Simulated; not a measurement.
# CuN (triplet): PBE, BLYP, r2SCAN, B97M-V, PBE0, B3LYP over vertical spin and charge gaps, def2-QZVPP, part 2 of 3

Gaussian basis; def2-QZVPP, all electrons in the functionals. The steps go on from the part before.

### 13 r2SCAN, charge 0, singlet

Contents of in.yaml:

```yaml
crystal:
  periodic: [false, false, false]
  atoms:
    - {symbol: Cu, position_ang: [0.000000, 0.000000, 0.000000]}
    - {symbol: N, position_ang: [0.000000, 0.000000, 1.810200]}
basis:
  gaussian: {orbitals: "def2-QZVPP.json"}
magnetization: {spin_polarized: true, initial_magnetization: 0}
hamiltonian: {xc: {name: r2SCAN}}
```

Command:

```bash
$ dft run in.yaml --threads 2 --pin off --events-out ev --progress --plain --max-ram 24576MiB --backend cuda --devices 0, --max-vram 18GiB
```

Log, shortened:

```text
Functional definition: r2SCAN
  name "r2SCAN"
  cite "Furness, Kaplan, Ning, Perdew & Sun, J. Phys. Chem. Lett. 11, 8208 (2020) doi:10.1021/acs.jpclett.0c02405"
  cite "Furness, Kaplan, Ning, Perdew & Sun, J. Phys. Chem. Lett. 11, 9248 (2020) doi:10.1021/acs.jpclett.0c03077"
  parent r2scan
[...]
727 factors; their error is unknown
[...]
mean field -46127.48181969 eV, -1695.1536905435 hartree, gradient 9.3e-6 eV, S^2 1.009526; 8 other end points of the search recorded, 0 dependent functions left out
reference -46127.48184144 eV, -1695.1536913429 hartree; 18, 18 occupied and 139, 139 virtual orbitals, 727 factors
Total energy: -46127.48184144 eV, -1695.1536913429 hartree
```

Wall time 12 s (1 × H100 (card shared with other runs) with 2 threads of AMD EPYC 7R13, shared host); peak host memory 0.85 GiB.

From the report: ⟨S²⟩ of the determinant 1.010 (pure singlet: 0.00). The determinant is far from a pure spin state, so its energy mixes those of several spin states (harmless only where they are near-degenerate, as at dissociation).

From charge 0, triplet: +42.4 kJ/mol.

### 14 r2SCAN, charge 0, quintet

in.yaml: that of step 13 with these lines changed.

```diff
@@ -7,3 +7,3 @@
   gaussian: {orbitals: "def2-QZVPP.json"}
-magnetization: {spin_polarized: true, initial_magnetization: 0}
+magnetization: {spin_polarized: true, initial_magnetization: 4}
 hamiltonian: {xc: {name: r2SCAN}}
```

Launched as before.

Log, shortened:

```text
Functional definition: r2SCAN
  name "r2SCAN"
  cite "Furness, Kaplan, Ning, Perdew & Sun, J. Phys. Chem. Lett. 11, 8208 (2020) doi:10.1021/acs.jpclett.0c02405"
  cite "Furness, Kaplan, Ning, Perdew & Sun, J. Phys. Chem. Lett. 11, 9248 (2020) doi:10.1021/acs.jpclett.0c03077"
  parent r2scan
[...]
727 factors; their error is unknown
[...]
mean field -46126.50465317 eV, -1695.1177803361 hartree, gradient 3.9e-5 eV, S^2 6.016336; 0 other end points of the search recorded, 0 dependent functions left out
reference -46126.50467477 eV, -1695.1177811301 hartree; 20, 16 occupied and 137, 141 virtual orbitals, 727 factors
Total energy: -46126.50467477 eV, -1695.1177811301 hartree
```

It took 7 s on 1 × H100 (card shared with other runs) with 2 threads of AMD EPYC 7R13, shared host; peak host memory 0.81 GiB.

From the report: ⟨S²⟩ of the determinant 6.016 (pure quintet: 6.00).

From charge 0, triplet: +136.7 kJ/mol.

### 15 r2SCAN, charge 1, doublet

in.yaml: that of step 14 with these lines changed.

```diff
@@ -7,3 +7,4 @@
   gaussian: {orbitals: "def2-QZVPP.json"}
-magnetization: {spin_polarized: true, initial_magnetization: 4}
+total_charge: 1
+magnetization: {spin_polarized: true, initial_magnetization: 1}
 hamiltonian: {xc: {name: r2SCAN}}
```

The command is unchanged.

Log, shortened:

```text
Functional definition: r2SCAN
  name "r2SCAN"
  cite "Furness, Kaplan, Ning, Perdew & Sun, J. Phys. Chem. Lett. 11, 8208 (2020) doi:10.1021/acs.jpclett.0c02405"
  cite "Furness, Kaplan, Ning, Perdew & Sun, J. Phys. Chem. Lett. 11, 9248 (2020) doi:10.1021/acs.jpclett.0c03077"
  parent r2scan
[...]
727 factors; their error is unknown
[...]
mean field -46118.39523752 eV, -1694.8197648077 hartree, gradient 1.2e-6 eV, S^2 1.766535; 12 other end points of the search recorded, 0 dependent functions left out
reference -46118.39525133 eV, -1694.8197653152 hartree; 18, 17 occupied and 139, 140 virtual orbitals, 727 factors
Total energy: -46118.39525133 eV, -1694.8197653152 hartree
```

It took 12 s on 1 × H100 (card shared with other runs) with 2 threads of AMD EPYC 7R13, shared host; peak host memory 0.83 GiB.

From the report: ⟨S²⟩ of the determinant 1.767 (pure doublet: 0.75). The determinant is far from a pure spin state, so its energy mixes those of several spin states (harmless only where they are near-degenerate, as at dissociation).

From charge 0, triplet: +919.1 kJ/mol.

### 16 r2SCAN, charge 1, quartet

in.yaml: that of step 15 with these lines changed.

```diff
@@ -8,3 +8,3 @@
 total_charge: 1
-magnetization: {spin_polarized: true, initial_magnetization: 1}
+magnetization: {spin_polarized: true, initial_magnetization: 3}
 hamiltonian: {xc: {name: r2SCAN}}
```

Launched as before.

Log, shortened:

```text
Functional definition: r2SCAN
  name "r2SCAN"
  cite "Furness, Kaplan, Ning, Perdew & Sun, J. Phys. Chem. Lett. 11, 8208 (2020) doi:10.1021/acs.jpclett.0c02405"
  cite "Furness, Kaplan, Ning, Perdew & Sun, J. Phys. Chem. Lett. 11, 9248 (2020) doi:10.1021/acs.jpclett.0c03077"
  parent r2scan
[...]
727 factors; their error is unknown
[...]
mean field -46119.11118613 eV, -1694.8460754338 hartree, gradient 4.5e-5 eV, S^2 3.768094; 0 other end points of the search recorded, 0 dependent functions left out
reference -46119.11119906 eV, -1694.8460759091 hartree; 19, 16 occupied and 138, 141 virtual orbitals, 727 factors
Total energy: -46119.11119906 eV, -1694.8460759091 hartree
```

Run time: 7 s. Hardware: 1 × H100 (card shared with other runs) with 2 threads of AMD EPYC 7R13, shared host; peak host memory 0.81 GiB.

From the report: ⟨S²⟩ of the determinant 3.768 (pure quartet: 3.75).

From charge 0, triplet: +850.0 kJ/mol.

### 17 B97M-V, charge 0, triplet

Contents of in.yaml:

```yaml
crystal:
  periodic: [false, false, false]
  atoms:
    - {symbol: Cu, position_ang: [0.000000, 0.000000, 0.000000]}
    - {symbol: N, position_ang: [0.000000, 0.000000, 1.810200]}
basis:
  gaussian: {orbitals: "def2-QZVPP.json"}
magnetization: {spin_polarized: true, initial_magnetization: 2}
hamiltonian: {xc: {name: B97M-V}}
```

Launched as before.

Log, shortened:

```text
Functional definition: B97M-V
  name "B97M-V"
  cite "Mardirossian & Head-Gordon, J. Chem. Phys. 142, 074111 (2015) doi:10.1063/1.4907719"
  cite "Becke, J. Chem. Phys. 107, 8554 (1997) doi:10.1063/1.475007"
  cite "Vydrov & Van Voorhis, J. Chem. Phys. 133, 244103 (2010) doi:10.1063/1.3521275"
  # Of w^i u^j: cxij and so on, Table III.
[...]
  gx(w, u) = cx00 + cx01*u + cx02*u^2 + (cx10 + cx11*u)*w
[...]
  gos(w, u) = cos00 + cos01*u + cos03*u^3 + cos10*w + cos32*w^3*u^2
[...]
      + integral(e_c_pw_mod_opposite_spin*gos(b97_w_opposite, b97_u_opposite)) + vv10(b, c)
727 factors; their error is unknown
[...]
mean field -46119.46761613 eV, -1694.8591739947 hartree, gradient 8.7e-5 eV, S^2 2.076439; 0 other end points of the search recorded, 0 dependent functions left out
reference -46119.46767643 eV, -1694.8591762109 hartree; 19, 17 occupied and 138, 140 virtual orbitals, 727 factors
Total energy: -46119.46767643 eV, -1694.8591762109 hartree
```

Wall time 5.5 s (1 × H100 (card shared with other runs) with 2 threads of AMD EPYC 7R13, shared host); peak host memory 0.86 GiB.

From the report: ⟨S²⟩ of the determinant 2.076 (pure triplet: 2.00).

### 18 B97M-V, charge 0, singlet

in.yaml: that of step 17 with these lines changed.

```diff
@@ -7,3 +7,3 @@
   gaussian: {orbitals: "def2-QZVPP.json"}
-magnetization: {spin_polarized: true, initial_magnetization: 2}
+magnetization: {spin_polarized: true, initial_magnetization: 0}
 hamiltonian: {xc: {name: B97M-V}}
```

Same command.

Log, shortened:

```text
Functional definition: B97M-V
  name "B97M-V"
  cite "Mardirossian & Head-Gordon, J. Chem. Phys. 142, 074111 (2015) doi:10.1063/1.4907719"
  cite "Becke, J. Chem. Phys. 107, 8554 (1997) doi:10.1063/1.475007"
  cite "Vydrov & Van Voorhis, J. Chem. Phys. 133, 244103 (2010) doi:10.1063/1.3521275"
  # Of w^i u^j: cxij and so on, Table III.
[...]
  gx(w, u) = cx00 + cx01*u + cx02*u^2 + (cx10 + cx11*u)*w
[...]
  gos(w, u) = cos00 + cos01*u + cos03*u^3 + cos10*w + cos32*w^3*u^2
[...]
      + integral(e_c_pw_mod_opposite_spin*gos(b97_w_opposite, b97_u_opposite)) + vv10(b, c)
727 factors; their error is unknown
[...]
mean field -46118.89176678 eV, -1694.8380119215 hartree, gradient 8.2e-6 eV, S^2 1.006543; 7 other end points of the search recorded, 0 dependent functions left out
reference -46118.89182823 eV, -1694.8380141799 hartree; 18, 18 occupied and 139, 139 virtual orbitals, 727 factors
Total energy: -46118.89182823 eV, -1694.8380141799 hartree
```

Wall time 14 s (1 × H100 (card shared with other runs) with 2 threads of AMD EPYC 7R13, shared host); peak host memory 0.87 GiB.

From the report: ⟨S²⟩ of the determinant 1.007 (pure singlet: 0.00). The determinant is far from a pure spin state, so its energy mixes those of several spin states (harmless only where they are near-degenerate, as at dissociation).

From charge 0, triplet: +55.6 kJ/mol.

### 19 B97M-V, charge 0, quintet

in.yaml: that of step 18 with these lines changed.

```diff
@@ -7,3 +7,3 @@
   gaussian: {orbitals: "def2-QZVPP.json"}
-magnetization: {spin_polarized: true, initial_magnetization: 0}
+magnetization: {spin_polarized: true, initial_magnetization: 4}
 hamiltonian: {xc: {name: B97M-V}}
```

The command is unchanged.

Log, shortened:

```text
Functional definition: B97M-V
  name "B97M-V"
  cite "Mardirossian & Head-Gordon, J. Chem. Phys. 142, 074111 (2015) doi:10.1063/1.4907719"
  cite "Becke, J. Chem. Phys. 107, 8554 (1997) doi:10.1063/1.475007"
  cite "Vydrov & Van Voorhis, J. Chem. Phys. 133, 244103 (2010) doi:10.1063/1.3521275"
  # Of w^i u^j: cxij and so on, Table III.
[...]
  gx(w, u) = cx00 + cx01*u + cx02*u^2 + (cx10 + cx11*u)*w
[...]
  gos(w, u) = cos00 + cos01*u + cos03*u^3 + cos10*w + cos32*w^3*u^2
[...]
      + integral(e_c_pw_mod_opposite_spin*gos(b97_w_opposite, b97_u_opposite)) + vv10(b, c)
727 factors; their error is unknown
[...]
mean field -46117.79366179 eV, -1694.7976573075 hartree, gradient 1.9e-5 eV, S^2 6.013259; 1 other end points of the search recorded, 0 dependent functions left out
reference -46117.79372275 eV, -1694.7976595476 hartree; 20, 16 occupied and 137, 141 virtual orbitals, 727 factors
Total energy: -46117.79372275 eV, -1694.7976595476 hartree
```

It took 2.4 s on 1 × H100 (card shared with other runs) with 2 threads of AMD EPYC 7R13, shared host; peak host memory 0.86 GiB.

From the report: ⟨S²⟩ of the determinant 6.013 (pure quintet: 6.00).

From charge 0, triplet: +161.5 kJ/mol.

### 20 B97M-V, charge 1, doublet

in.yaml: that of step 19 with these lines changed.

```diff
@@ -7,3 +7,4 @@
   gaussian: {orbitals: "def2-QZVPP.json"}
-magnetization: {spin_polarized: true, initial_magnetization: 4}
+total_charge: 1
+magnetization: {spin_polarized: true, initial_magnetization: 1}
 hamiltonian: {xc: {name: B97M-V}}
```

The command is unchanged.

Log, shortened:

```text
Functional definition: B97M-V
  name "B97M-V"
  cite "Mardirossian & Head-Gordon, J. Chem. Phys. 142, 074111 (2015) doi:10.1063/1.4907719"
  cite "Becke, J. Chem. Phys. 107, 8554 (1997) doi:10.1063/1.475007"
  cite "Vydrov & Van Voorhis, J. Chem. Phys. 133, 244103 (2010) doi:10.1063/1.3521275"
  # Of w^i u^j: cxij and so on, Table III.
[...]
  gx(w, u) = cx00 + cx01*u + cx02*u^2 + (cx10 + cx11*u)*w
[...]
  gos(w, u) = cos00 + cos01*u + cos03*u^3 + cos10*w + cos32*w^3*u^2
[...]
      + integral(e_c_pw_mod_opposite_spin*gos(b97_w_opposite, b97_u_opposite)) + vv10(b, c)
727 factors; their error is unknown
[...]
mean field -46109.70172603 eV, -1694.5002841531 hartree, gradient 9.3e-6 eV, S^2 1.752014; 18 other end points of the search recorded, 0 dependent functions left out
reference -46109.70178497 eV, -1694.5002863194 hartree; 18, 17 occupied and 139, 140 virtual orbitals, 727 factors
Total energy: -46109.70178497 eV, -1694.5002863194 hartree
```

It took 23 s on 1 × H100 (card shared with other runs) with 2 threads of AMD EPYC 7R13, shared host; peak host memory 0.89 GiB.

From the report: ⟨S²⟩ of the determinant 1.752 (pure doublet: 0.75). The determinant is far from a pure spin state, so its energy mixes those of several spin states (harmless only where they are near-degenerate, as at dissociation).

From charge 0, triplet: +942.3 kJ/mol.

### 21 B97M-V, charge 1, quartet

in.yaml: that of step 20 with these lines changed.

```diff
@@ -8,3 +8,3 @@
 total_charge: 1
-magnetization: {spin_polarized: true, initial_magnetization: 1}
+magnetization: {spin_polarized: true, initial_magnetization: 3}
 hamiltonian: {xc: {name: B97M-V}}
```

Launched as before.

Log, shortened:

```text
Functional definition: B97M-V
  name "B97M-V"
  cite "Mardirossian & Head-Gordon, J. Chem. Phys. 142, 074111 (2015) doi:10.1063/1.4907719"
  cite "Becke, J. Chem. Phys. 107, 8554 (1997) doi:10.1063/1.475007"
  cite "Vydrov & Van Voorhis, J. Chem. Phys. 133, 244103 (2010) doi:10.1063/1.3521275"
  # Of w^i u^j: cxij and so on, Table III.
[...]
  gx(w, u) = cx00 + cx01*u + cx02*u^2 + (cx10 + cx11*u)*w
[...]
  gos(w, u) = cos00 + cos01*u + cos03*u^3 + cos10*w + cos32*w^3*u^2
[...]
      + integral(e_c_pw_mod_opposite_spin*gos(b97_w_opposite, b97_u_opposite)) + vv10(b, c)
727 factors; their error is unknown
[...]
mean field -46110.54728483 eV, -1694.5313578659 hartree, gradient 1.5e-5 eV, S^2 3.770335; 0 other end points of the search recorded, 0 dependent functions left out
reference -46110.54733816 eV, -1694.5313598259 hartree; 19, 16 occupied and 138, 141 virtual orbitals, 727 factors
Total energy: -46110.54733816 eV, -1694.5313598259 hartree
```

Wall time 3.7 s (1 × H100 (card shared with other runs) with 2 threads of AMD EPYC 7R13, shared host); peak host memory 0.86 GiB.

From the report: ⟨S²⟩ of the determinant 3.770 (pure quartet: 3.75).

From charge 0, triplet: +860.7 kJ/mol.

### 22 PBE0, charge 0, triplet

Contents of in.yaml:

```yaml
crystal:
  periodic: [false, false, false]
  atoms:
    - {symbol: Cu, position_ang: [0.000000, 0.000000, 0.000000]}
    - {symbol: N, position_ang: [0.000000, 0.000000, 1.810200]}
basis:
  gaussian: {orbitals: "def2-QZVPP.json"}
magnetization: {spin_polarized: true, initial_magnetization: 2}
hamiltonian: {xc: {name: PBE0}}
output: {orbitals: {seedname: orbitals}}
```

Same command.

Log, shortened:

```text
Functional definition: PBE0
  name "PBE0"
  cite "Adamo & Barone, J. Chem. Phys. 110, 6158 (1999) doi:10.1063/1.478522"
  cite "Perdew, Burke & Ernzerhof, Phys. Rev. Lett. 77, 3865 (1996) doi:10.1103/PhysRevLett.77.3865"
  parent pbe
[...]
821 factors; their error is unknown
[...]
mean field -46120.51124411 eV, -1694.8975266156 hartree, gradient 5.3e-5 eV, S^2 2.058850; 3 other end points of the search recorded, 0 dependent functions left out
reference -46120.51127490 eV, -1694.8975277472 hartree; 19, 17 occupied and 138, 140 virtual orbitals, 821 factors
Total energy: -46120.51127490 eV, -1694.8975277472 hartree
```

It took 6.5 s on 1 × H100 (card shared with other runs) with 2 threads of AMD EPYC 7R13, shared host; peak host memory 0.79 GiB.

From the report: ⟨S²⟩ of the determinant 2.059 (pure triplet: 2.00).

(Part 2 of 3 ends here.)
